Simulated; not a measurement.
Runs of the program on MnAuO2. It takes space group C2/m (No. 12, monoclinic). Conventional cell: a = 5.606 Å, b = 2.931 Å, c = 6.290 Å, α = 90.00°, β = 103.07°, γ = 90.00°. Au (site symmetry 2/m) has 2 O at 2.06 Å as nearest neighbours. Mn (site symmetry 2/m) has 4 O at 1.95 Å as nearest neighbours. O (site symmetry m) is surrounded by 2 Mn at 1.95 Å and 1 Au at 2.06 Å. The cell comes from a database or a generator and needn't be the stable form of this composition.

```tsv
level	spin	U	fixed moment (μB)	cutoff (eV)	gap on the mesh (eV)	pressure (GPa)	moment (μB)	largest force (eV/Å)
r2SCAN+U	collinear, ferromagnetic start	Au d U = 3 eV, Mn d U = 3 eV	4	500	-	(b)	4.00	0.18
r2SCAN+U	off	Au d U = 3 eV, Mn d U = 3 eV	-	500	0.46	-7.2	-	0.86
r2SCAN+U	collinear, random start	Au d U = 5 eV, Mn d U = 5 eV	-	500	0.51	5.7	4.00	0.26
LDA+U	collinear, random start	Au d U = 4 eV, Mn d U = 4 eV	-	420	0.23	-4.6	4.00	0.24
LDA+U	collinear, ferromagnetic start	Au d U = 4 eV, Mn d U = 4 eV	2	420	-	(c)	2.00	(a)
```

Alike in all rows: task single point; potentials or basis built-in PAW; cell as given; k mesh 7 × 7 × 3; smearing gaussian 0.05 eV.

Question: Estimate the missing entries.

Answer: (a) 1.14; (b) 3.0; (c) -12.8.

Caveats: the PAW data sets come from PBE, with cores solved anew for the run's functional, which leaves a small shift of forces and pressure; the magnetic or orbital state may not be the lowest (some runs); a cell with one magnetic atom can't hold antiferromagnetic order, which such compounds often take (some runs); odd divisions of the mesh miss points on the zone boundary, where band edges often lie, so the gap on the mesh can be too wide (some runs); spin-orbit coupling is left out, which moves the levels of the heavy elements (some runs); the total moment is fixed, so each spin has its own Fermi level (some runs); the thresholds are loose for stress (some runs).

A k mesh can miss the band edges, and the runs leave out spin-orbit coupling on Au.

Wall times with 4 atoms in the input: r2SCAN+U single point (3 runs), 13 to 16 s each; LDA+U single point (2 runs), 6.2 to 49 s each. They ran on 2 threads of Arm Neoverse V2. Launch command: `dft run input.yaml --threads 2 --pin off --max-ram 5632MiB --backend cpu --events-out ev --progress --plain --runs-dir out`. This isn't a like-for-like benchmark. The hosts were shared, so the times are rough. The program was a development build.
